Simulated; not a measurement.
# GaSiPH (quartet): relaxing a cheap start

Aim: relax a generated start of GaSiPH (quartet) and see which bonds hold.

Method: UKS PBE0/def2-TZVP; program: unnamed code, Gaussian basis.

**1. Starting geometry**

4 atoms, charge 0, spin multiplicity 4.

Atoms are counted from 1 here; the program's logs count them from 0.

Bond lengths: Ga1–Si2 2.544 Å, Ga1–P3 2.575 Å, Si2–P3 2.418 Å, P3–H4 1.370 Å. Angles: Si2–Ga1–P3 56.4°, Ga1–Si2–P3 62.4°, Ga1–P3–Si2 61.2°, Ga1–P3–H4 159.9°, Si2–P3–H4 98.7°.

The start was built by rule and, where that kept it together, relaxed with GFN2-xTB. Sticks and bond lists go by distance. No spin-orbit coupling is included. 

**2. The run**

The input, in.yaml:

```yaml
crystal:
  periodic: [false, false, false]
  atoms:
    - {symbol: Ga, position_ang: [-0.825179, -0.658533, -0.006059]}
    - {symbol: Si, position_ang: [0.086023, 1.716806, 0.020415]}
    - {symbol: P, position_ang: [1.687110, -0.095352, -0.004918]}
    - {symbol: H, position_ang: [2.839250, 0.645801, 0.001402]}
basis:
  gaussian: {orbitals: def2-TZVP}
magnetization: {spin_polarized: true, initial_magnetization: 3}
hamiltonian: {xc: pbe0}
relax: {f_tol: 0.004, max_steps: 80}
```

Run with:

```sh
$ dft run in.yaml --threads 1 --pin off --events-out ev --progress --plain --max-ram 2176MiB
```

What it wrote:

```text
Functional definition: PBE0
  name "PBE0"
  cite "Adamo & Barone, J. Chem. Phys. 110, 6158 (1999) doi:10.1063/1.478522"
  cite "Perdew, Burke & Ernzerhof, Phys. Rev. Lett. 77, 3865 (1996) doi:10.1103/PhysRevLett.77.3865"
  parent pbe
  parameter a = 0.25
  parameter kappa = 0.804
  parameter beta = 0.06672455060314922
  exchange = (1 - a)*pbe_x(kappa = kappa, mu = beta*pi^2/3) + a*exact_x
  correlation = pbe_c(beta = beta)
1007 factors; their error is unknown
mean field evaluation 1: about -69541.8424 eV, gradient 1.8e1 eV
mean field evaluation 2: about -69538.9342 eV, gradient 2.9e1 eV
mean field evaluation 4: about -69543.6955 eV, gradient 1.6e0 eV
mean field evaluation 8: about -69543.7221 eV, gradient 1.1e-1 eV
mean field evaluation 16: about -69543.9533 eV, gradient 5.3e-4 eV
mean field evaluation 32: about -69544.1955 eV, gradient 3.9e-3 eV
mean field -69544.19549942 eV, -2555.7020458550 hartree, gradient 3.3e-7 eV, S^2 3.770963; 2 other end points of the search recorded, 0 dependent functions left out
the calculation of the forces begins
reference -69544.19552573 eV, -2555.7020468219 hartree; 32, 29 occupied and 96, 99 virtual orbitals, 1007 factors
relax step   1: F+E_penalty+E_count = -69544.19549942 eV  Δ(F+E_penalty+E_count) = +0.000e0 eV  max|allowed force component| = 9.438e-1 eV/Å  Δτ_max = 0.0000 Å  (151 SCF iters, accepted)
these checks for a lower state are left out or cut short: starts, cluster_reference, orbital_swaps, neighbouring_geometries, increment
1007 factors; their error is unknown
mean field -69544.34920683 eV, -2555.7076944982 hartree, gradient 1.0e-5 eV, S^2 3.769604; 0 other end points of the search recorded, 0 dependent functions left out
the calculation of the forces begins
reference -69544.34923347 eV, -2555.7076954771 hartree; 32, 29 occupied and 96, 99 virtual orbitals, 1007 factors
relax step   2: F+E_penalty+E_count = -69544.34920683 eV  Δ(F+E_penalty+E_count) = -1.537e-1 eV  max|allowed force component| = 3.257e-1 eV/Å  Δτ_max = 0.1102 Å  (44 SCF iters, accepted)
these checks for a lower state are left out or cut short: starts, cluster_reference, orbital_swaps, neighbouring_geometries, increment
1007 factors; their error is unknown
mean field evaluation 64: about -69544.3946 eV, gradient 3.5e-5 eV
mean field -69544.39455598 eV, -2555.7093610487 hartree, gradient 3.5e-5 eV, S^2 3.768138; 0 other end points of the search recorded, 0 dependent functions left out
the calculation of the forces begins
reference -69544.39458256 eV, -2555.7093620254 hartree; 32, 29 occupied and 96, 99 virtual orbitals, 1007 factors
relax step   3: F+E_penalty+E_count = -69544.39455598 eV  Δ(F+E_penalty+E_count) = -4.535e-2 eV  max|allowed force component| = 1.166e0 eV/Å  Δτ_max = 0.1943 Å  (42 SCF iters, accepted)
these checks for a lower state are left out or cut short: starts, cluster_reference, orbital_swaps, neighbouring_geometries, increment
1007 factors; their error is unknown
mean field -69544.47087225 eV, -2555.7121656199 hartree, gradient 1.2e-5 eV, S^2 3.767874; 0 other end points of the search recorded, 0 dependent functions left out
the calculation of the forces begins
reference -69544.47089886 eV, -2555.7121665977 hartree; 32, 29 occupied and 96, 99 virtual orbitals, 1007 factors
relax step   4: F+E_penalty+E_count = -69544.47087225 eV  Δ(F+E_penalty+E_count) = -7.632e-2 eV  max|allowed force component| = 3.271e-1 eV/Å  Δτ_max = 0.1249 Å  (41 SCF iters, accepted)
these checks for a lower state are left out or cut short: starts, cluster_reference, orbital_swaps, neighbouring_geometries, increment
1007 factors; their error is unknown
mean field -69544.51674126 eV, -2555.7138512749 hartree, gradient 1.5e-5 eV, S^2 3.769304; 0 other end points of the search recorded, 0 dependent functions left out
the calculation of the forces begins
reference -69544.51676794 eV, -2555.7138522552 hartree; 32, 29 occupied and 96, 99 virtual orbitals, 1007 factors
relax step   5: F+E_penalty+E_count = -69544.51674126 eV  Δ(F+E_penalty+E_count) = -4.587e-2 eV  max|allowed force component| = 3.836e-1 eV/Å  Δτ_max = 0.1948 Å  (47 SCF iters, accepted)
these checks for a lower state are left out or cut short: starts, cluster_reference, orbital_swaps, neighbouring_geometries, increment
1007 factors; their error is unknown
mean field -69544.54320592 eV, -2555.7148238332 hartree, gradient 1.2e-5 eV, S^2 3.772279; 0 other end points of the search recorded, 0 dependent functions left out
the calculation of the forces begins
reference -69544.54323299 eV, -2555.7148248280 hartree; 32, 29 occupied and 96, 99 virtual orbitals, 1007 factors
relax step   6: F+E_penalty+E_count = -69544.54320592 eV  Δ(F+E_penalty+E_count) = -2.646e-2 eV  max|allowed force component| = 1.952e-1 eV/Å  Δτ_max = 0.1951 Å  (48 SCF iters, accepted)
these checks for a lower state are left out or cut short: starts, cluster_reference, orbital_swaps, neighbouring_geometries, increment
1007 factors; their error is unknown
mean field evaluation 96: about -69544.5526 eV, gradient 5.6e-5 eV
mean field -69544.55262041 eV, -2555.7151698091 hartree, gradient 1.6e-5 eV, S^2 3.776348; 0 other end points of the search recorded, 0 dependent functions left out
the calculation of the forces begins
reference -69544.55264766 eV, -2555.7151708105 hartree; 32, 29 occupied and 96, 99 virtual orbitals, 1007 factors
relax step   7: F+E_penalty+E_count = -69544.55262041 eV  Δ(F+E_penalty+E_count) = -9.414e-3 eV  max|allowed force component| = 2.744e-1 eV/Å  Δτ_max = 0.1582 Å  (46 SCF iters, accepted)
these checks for a lower state are left out or cut short: starts, cluster_reference, orbital_swaps, neighbouring_geometries, increment
1007 factors; their error is unknown
mean field -69544.55737271 eV, -2555.7153444531 hartree, gradient 1.8e-5 eV, S^2 3.776569; 0 other end points of the search recorded, 0 dependent functions left out
the calculation of the forces begins
reference -69544.55739996 eV, -2555.7153454543 hartree; 32, 29 occupied and 96, 99 virtual orbitals, 1007 factors
relax step   8: F+E_penalty+E_count = -69544.55737271 eV  Δ(F+E_penalty+E_count) = -4.752e-3 eV  max|allowed force component| = 3.943e-2 eV/Å  Δτ_max = 0.0427 Å  (44 SCF iters, accepted)
these checks for a lower state are left out or cut short: starts, cluster_reference, orbital_swaps, neighbouring_geometries, increment
1007 factors; their error is unknown
mean field -69544.55756567 eV, -2555.7153515441 hartree, gradient 2.4e-5 eV, S^2 3.776522; 0 other end points of the search recorded, 0 dependent functions left out
the calculation of the forces begins
reference -69544.55759292 eV, -2555.7153525456 hartree; 32, 29 occupied and 96, 99 virtual orbitals, 1007 factors
relax step   9: F+E_penalty+E_count = -69544.55756567 eV  Δ(F+E_penalty+E_count) = -1.930e-4 eV  max|allowed force component| = 8.235e-3 eV/Å  Δτ_max = 0.0105 Å  (44 SCF iters, accepted)
these checks for a lower state are left out or cut short: starts, cluster_reference, orbital_swaps, neighbouring_geometries, increment
1007 factors; their error is unknown
mean field -69544.55757197 eV, -2555.7153517758 hartree, gradient 2.5e-5 eV, S^2 3.776325; 0 other end points of the search recorded, 0 dependent functions left out
the calculation of the forces begins
reference -69544.55759922 eV, -2555.7153527773 hartree; 32, 29 occupied and 96, 99 virtual orbitals, 1007 factors
relax step  10: F+E_penalty+E_count = -69544.55757197 eV  Δ(F+E_penalty+E_count) = -6.304e-6 eV  max|allowed force component| = 9.115e-3 eV/Å  Δτ_max = 0.0062 Å  (42 SCF iters, accepted)
these checks for a lower state are left out or cut short: starts, cluster_reference, orbital_swaps, neighbouring_geometries, increment
1007 factors; their error is unknown
mean field evaluation 128: about -69544.5576 eV, gradient 4.0e-2 eV
mean field -69544.55757703 eV, -2555.7153519618 hartree, gradient 2.5e-5 eV, S^2 3.776368; 0 other end points of the search recorded, 0 dependent functions left out
the calculation of the forces begins
reference -69544.55760429 eV, -2555.7153529633 hartree; 32, 29 occupied and 96, 99 virtual orbitals, 1007 factors
relax step  11: F+E_penalty+E_count = -69544.55757703 eV  Δ(F+E_penalty+E_count) = -5.060e-6 eV  max|allowed force component| = 1.170e-4 eV/Å  Δτ_max = 0.0013 Å  (35 SCF iters, accepted)
1007 factors; their error is unknown
mean field evaluation 160: about -69540.8391 eV, gradient 2.0e1 eV
mean field -69544.55757703 eV, -2555.7153519618 hartree, gradient 2.5e-5 eV, S^2 3.776368; 4 other end points of the search recorded, 0 dependent functions left out
the calculation of the forces begins
reference -69544.55760429 eV, -2555.7153529633 hartree; 32, 29 occupied and 96, 99 virtual orbitals, 1007 factors
Total energy: -69544.55760429 eV, -2555.7153529633 hartree
Atom 0 at    -1.727852    -0.404257    -0.000988 Å, force    -0.000117     0.000037     0.000001 eV/Å
Atom 1 at     0.242823     1.072222     0.012327 Å, force    -0.000042    -0.000098    -0.000001 eV/Å
Atom 2 at     2.248434    -0.128246    -0.006568 Å, force     0.000111     0.000074     0.000001 eV/Å
Atom 3 at     3.023799     1.069003     0.006069 Å, force     0.000048    -0.000013    -0.000000 eV/Å
Dipole moment:    -0.236213    -0.036239     0.000093 e Å
```

Wall time 77 s (1 thread of Intel Xeon 6975P-C, shared host); peak memory 0.5 GiB.

Step by step:

```csv
step,energy from step 1 (eV),largest force component (eV/Å)
1,0.0000,0.9438
2,-0.1537,0.3257
3,-0.1991,1.1656
4,-0.2754,0.3271
5,-0.3212,0.3836
6,-0.3477,0.1952
7,-0.3571,0.2744
8,-0.3619,0.0394
9,-0.3621,0.0082
10,-0.3621,0.0091
11,-0.3621,0.0001
```

Distances of close pairs at the start and the end, largest changes first:

```
   bond  before (Å)  after (Å)  change (Å)
 Ga1–P3       2.575      3.986      +1.411
Ga1–Si2       2.544      2.462      -0.082
 Si2–P3       2.418      2.338      -0.081
  P3–H4       1.370      1.426      +0.056
```

Mulliken charges at the end point, from the report:

| atom | value (e) |
| --- | --- |
| Ga1 | 0.20 |
| Si2 | -0.10 |
| P3 | -0.18 |
| H4 | 0.09 |

At the end: Bond lengths: Ga1–Si2 2.462 Å, Si2–P3 2.338 Å, P3–H4 1.426 Å. Angles: Ga1–Si2–P3 112.3°, Si2–P3–H4 92.0°.

**3. Outcome**

| quantity | value |
| --- | --- |
| steps | 11 |
| energy gained | 0.362 eV |
| shift from the start (rms) | 0.680 Å |
| total energy | -69544.5576 eV |
| dipole moment | 1.15 D |
| ⟨S²⟩ | 3.776 |

By distance, Ga1–P3 opened. Ga1–P3 went from 2.575 to 3.986 Å. No vibrations were run, so this is a stationary point, not a proven minimum, and this spin need not be the ground state's.
